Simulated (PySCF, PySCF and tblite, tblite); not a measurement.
# C₇H₇FO: conformers and averaged spectra, part 2 of 2

PySCF and tblite. Atoms count from 0. Earlier steps stand in the parts before.

## (10) Couplings, conformer 2: B3LYP/pcJ-1+pcSseg-1

The job: settings as JSON, then the geometry in Å.

```
{"job": {"xc": "B3LYP", "basis": {"default": "pcSseg-1", "H": "pcJ-1", "F": "pcJ-1"}, "nuclei": ["H", "F", "P", "Si", "B"], "kind": "j"}, "charge": 0, "multiplicity": 1}
C     -2.685885    -0.090265     0.202512
O     -1.612650    -0.931380    -0.114020
C     -0.366262    -0.422867    -0.118271
C     -0.055898     0.910589     0.176798
C      1.276363     1.326212     0.141864
C      2.304456     0.447540    -0.180009
C      1.965557    -0.872275    -0.469627
F      2.932179    -1.734284    -0.782117
C      0.657522    -1.322586    -0.444935
H     -2.594680     0.327242     1.220891
H     -2.780245     0.743286    -0.515980
H     -3.592777    -0.706311     0.151992
H     -0.836665     1.626267     0.432094
H      1.513438     2.367460     0.372722
H      3.349173     0.758559    -0.211519
H      0.419264    -2.361250    -0.674743
```

Log:

```text
coarse grid: 14120 points
cycle   1  E = -445.8090993939  dE =  1.487e+00  |g| = 7.114e-01  |ddm| = 3.726e+00
cycle   2  E = -445.7262938401  dE =  8.281e-02  |g| = 1.005e+00  |ddm| = 1.460e+00
cycle   3  E = -445.8980965441  dE = -1.718e-01  |g| = 1.444e-01  |ddm| = 9.094e-01
cycle   4  E = -445.9021041101  dE = -4.008e-03  |g| = 4.901e-02  |ddm| = 1.512e-01
cycle   5  E = -445.9025927129  dE = -4.886e-04  |g| = 1.627e-02  |ddm| = 5.084e-02
cycle   6  E = -445.9026545836  dE = -6.187e-05  |g| = 5.336e-03  |ddm| = 1.940e-02
cycle   7  E = -445.9026614499  dE = -6.866e-06  |g| = 1.917e-03  |ddm| = 6.228e-03
final grid: 138872 points
cycle   8  E = -445.9863742575  dE = -7.722e-05  |g| = 7.860e-03  |ddm| = 3.623e-02
cycle   9  E = -445.9863575837  dE =  1.667e-05  |g| = 1.214e-02  |ddm| = 1.489e-02
cycle  10  E = -445.9863870049  dE = -2.942e-05  |g| = 1.298e-03  |ddm| = 1.025e-02
cycle  11  E = -445.9863873508  dE = -3.459e-07  |g| = 2.698e-04  |ddm| = 1.297e-03
cycle  12  E = -445.9863873618  dE = -1.105e-08  |g| = 1.623e-04  |ddm| = 3.162e-04
cycle  13  E = -445.9863873678  dE = -5.985e-09  |g| = 3.369e-05  |ddm| = 1.641e-04
cycle  14  E = -445.9863873681  dE = -2.564e-10  |g| = 1.347e-05  |ddm| = 4.190e-05
converged SCF energy = -445.9863873681

Indirect spin-spin couplings (Hz)
  i      j    bonds     total        FC       PSO       DSO        SD
  7 F    9 H    6     -0.253    -0.117     0.632    -0.754    -0.014
  7 F   10 H    6     -0.250    -0.115     0.631    -0.753    -0.014
  7 F   12 H    5     -0.727     0.087     0.666    -1.378    -0.103
  7 F   13 H    4      5.892     6.083     1.301    -1.381    -0.111
  7 F   14 H    3      8.491    11.968    -2.569    -0.082    -0.826
  7 F   15 H    3     11.025    14.822    -2.921    -0.011    -0.865
  9 H   10 H    2     -9.681    -9.529     2.105    -2.256         -
  9 H   11 H    2    -12.728   -12.491     2.207    -2.444         -
  9 H   14 H    7     -0.281    -0.124     0.655    -0.812         -
  9 H   15 H    5     -0.311    -0.115     0.926    -1.123         -
 10 H   11 H    2    -12.706   -12.469     2.210    -2.447         -
 10 H   14 H    7     -0.283    -0.126     0.655    -0.813         -
 10 H   15 H    5     -0.311    -0.115     0.922    -1.118         -
 11 H   12 H    5     -0.251    -0.071     0.984    -1.165         -
 12 H   13 H    3      9.257     9.446    -0.051    -0.138         -
 12 H   14 H    4      0.346     0.646     1.391    -1.692         -
 12 H   15 H    4      2.063     2.387     1.562    -1.886         -
 13 H   14 H    3      9.304     9.529     0.147    -0.373         -
 14 H   15 H    4      2.209     2.527     1.599    -1.916         -
```

It took 46 s on 1 thread of Arm Neoverse V1, shared host; peak memory 1.2 GiB.

In short: HOMO -6.43 eV, LUMO -0.51 eV; dipole 2.92 D.

## (11) Boltzmann average: properties at WP04/pcSseg-1 in chloroform

The job: settings as JSON, then the geometry in Å.

```
{"job": {"study": "conf", "smiles": "COc1cccc(F)c1", "search": {"seed": 173, "n_embed": 90, "ff_keep": 14, "window": 3.0, "nmax": 8, "temps": [180, 230, 298.15, 330, 400], "t_ref": 298.15, "order": 0.002, "geom": true}, "level": {"nmr": {"xc": "WP04", "basis": "pcSseg-1", "solvent": "chloroform"}, "sp": {"xc": "PBE0", "basis": "def2-SVPD", "solvent": "chloroform"}, "j": {"xc": "B3LYP", "basis": {"default": "pcSseg-1", "H": "pcJ-1", "F": "pcJ-1"}, "nuclei": ["H", "F", "P", "Si", "B"], "top": 4}}, "kind": "conf"}, "charge": 0, "multiplicity": 1}
C      2.677536     0.069957    -0.185163
O      1.597054     0.958323    -0.240381
C      0.347745     0.467298    -0.144120
C     -0.697866     1.399129    -0.226787
C     -2.014010     0.970022    -0.133629
C     -2.325618    -0.380478     0.042715
C     -1.274896    -1.280742     0.120161
F     -1.534965    -2.577507     0.288111
C      0.057925    -0.889917     0.030227
H      3.587634     0.675281    -0.284031
H      2.713480    -0.474215     0.775588
H      2.645383    -0.664692    -1.009023
H     -0.444940     2.451199    -0.364436
H     -2.822059     1.702122    -0.199462
H     -3.353252    -0.736832     0.119058
H      0.828913    -1.655729     0.100266
```

Log:

```text
conformer  sym    E(xTB)   E(DFT)   G(298.15 K)  weight  dipole/D
    1     Cs      0.000    0.000    0.000   0.5462    1.633
    2     Cs      0.328    0.083    0.110   0.4538    3.484

mean shielding (ppm) by class
class atoms           180 K      230 K   298.15 K      330 K      400 K
  0 C  0            115.898    115.897    115.895    115.895    115.894
  1 O  1            212.248    212.243    212.239    212.237    212.235
  2 C  2              5.344      5.344      5.344      5.344      5.344
  3 C  3             57.018     57.097     57.158     57.177     57.206
  4 C  4             36.877      36.87     36.864     36.862      36.86
  5 C  5              59.81     59.798     59.789     59.786     59.782
  6 C  6              0.169      0.175       0.18      0.181      0.183
  7 F  7            297.079    297.088    297.094    297.096      297.1
  8 C  8             66.302     66.236     66.185     66.169     66.145
  9 H  9,10,11       27.839     27.838     27.838     27.838     27.838
 10 H  12             24.95     24.952     24.954     24.955     24.955
 11 H  13            24.374     24.373     24.373     24.373     24.373
 12 H  14            24.919     24.919     24.919     24.919     24.919
 13 H  15            25.072      25.07     25.068     25.068     25.067
```

Hardware: 1 thread of Arm Neoverse V1, shared host.

The search (ETKDG and KDG, MMFF94s, GFN2-xTB) embedded 90 structures, kept 2 distinct ones after the force field and 2 after xTB; 2 were carried on (window 3.0 kcal/mol at the search's own energies). Energies: PBE0/def2-SVPD in chloroform with D3(BJ).

Conformer by conformer (298 K):

```csv
no.,group,mirror pair,ΔE xTB,ΔE DFT,ΔG,weight (%),μ (D),C0–O1–C2–C3 (°),"A, B, C (GHz)"
1,Cs,no,0.00,0.00,0.00,54.6,1.63,-179,"2.83, 1.29, 0.89"
2,Cs,no,0.33,0.08,0.11,45.4,3.48,0,"3.63, 1.11, 0.86"
```

Energies in kcal/mol. ΔG holds xTB vibrations and rotation, symmetry numbers and mirror pairs.

Weights (%) by temperature:

```csv
no.,180 K,230 K,298 K,330 K,400 K
1,56.4,55.4,54.6,54.4,54.0
2,43.6,44.6,45.4,45.6,46.0
```

Other ways of weighting, at the same temperature:

```csv
scheme,1,2,mean μ (D)
DFT free energy,55,45,2.47
"DFT energy, symmetry counted",53,47,2.49
DFT energy alone,53,47,2.49
"xTB energy, symmetry counted",64,36,2.31
xTB free energy,65,35,2.29
lowest conformer only,100,0,1.63
equal weights,50,50,2.56
conformers found from three starts alone,100,0,1.63
```

Shifts against references run at the same level (¹⁹F CFCl3 180.0, ¹⁷O H2O 324.9, ¹³C TMS 173.1, ¹H TMS 31.55 ppm of shielding), by class of atoms, at 298 K:

```csv
atoms,environment,no. 1,no. 2,average,measured
C6,aromatic carbon bearing fluorine,173.2,172.6,172.9,–
C2,aromatic carbon bearing oxygen,167.8,167.8,167.8,–
C4,aromatic CH,135.9,136.6,136.3,–
C3,aromatic CH,119.4,111.8,116.0,–
C5,aromatic CH,112.8,113.9,113.3,–
C8,aromatic CH,104.0,110.4,106.9,–
C0,methyl carbon bonded to O,57.1,57.3,57.2,–
H13,hydrogen on an aromatic CH,7.15,7.20,7.17,–
H14,hydrogen on an aromatic CH,6.62,6.64,6.63,–
H12,hydrogen on an aromatic CH,6.70,6.47,6.59,–
H15,hydrogen on an aromatic CH,6.39,6.59,6.48,–
"H9, H10, H11",hydrogen on a methyl carbon bonded to O,3.70,3.72,3.71,–
O1,ether oxygen,112.4,112.9,112.6,–
F7,aryl fluorine,-116.8,-117.6,-117.1,-112.3
```

Measured: G. Saielli, R. Bini, A. Bagno, Computational 19F NMR. 2. Organic compounds, RSC Adv. 2014, ESI (exp. from Berger-Braun-Kalinowski 1994 and Everett 1995).

Couplings (Hz, B3LYP/pcJ-1+pcSseg-1; one pair named for each class, the eight largest averages at most for each number of bonds), from conformers that hold 100 % of the weight:

```csv
pair,bonds,no. 1,no. 2,average
H9–H10,2,-11.7,-11.7,-11.7
F7–H15,3,11.6,11.0,11.3
H12–H13,3,9.3,9.3,9.3
H13–H14,3,9.1,9.3,9.2
F7–H14,3,8.6,8.5,8.5
F7–H13,4,6.0,5.9,6.0
H12–H15,4,2.1,2.1,2.1
H14–H15,4,2.0,2.2,2.1
```

Effective distances for nuclear Overhauser effects, ⟨r⁻⁶⟩^(−1/6) as a mean over all pairs of two classes, so longer than the nearest pair where a class holds remote atoms (Å): H12···H13 2.48; H13···H14 2.51; H9···H15 2.74; H9···H12 2.81.

## (12) Summary of results

What follows sums up all 2 parts.

| quantity | value |
| --- | --- |
| conformers | 2; the first in weight is no. 1 (Cs), 55 % at 298 K |
| root-mean-square dipole | 2.64 D |
| averaged ¹³C shifts (WP04/pcSseg-1 in chloroform) | 172.9, 167.8, 136.3, 116.0, 113.3, 106.9, 57.2 ppm |
| averaged ¹H shifts (WP04/pcSseg-1 in chloroform) | 7.17, 6.63, 6.59, 6.48, 3.71 ppm |
| averaged ¹⁹F shifts (WP04/pcSseg-1 in chloroform) | -117.1 ppm |

**Reading.** Conformer 1 leads with 55 % at 298 K, and its share goes from 56 % at 180 K to 54 % at 400 K. Among conformers over 5 %, C3 differs by 7.7 ppm, while the average moves by 0.2 ppm from 180 to 400 K. Against 1 measured ¹⁹F shift the average misses by 4.8 ppm, the leading conformer alone by 4.5 ppm. Vibration is missing from the shifts, so part of that gap is not the functional's.
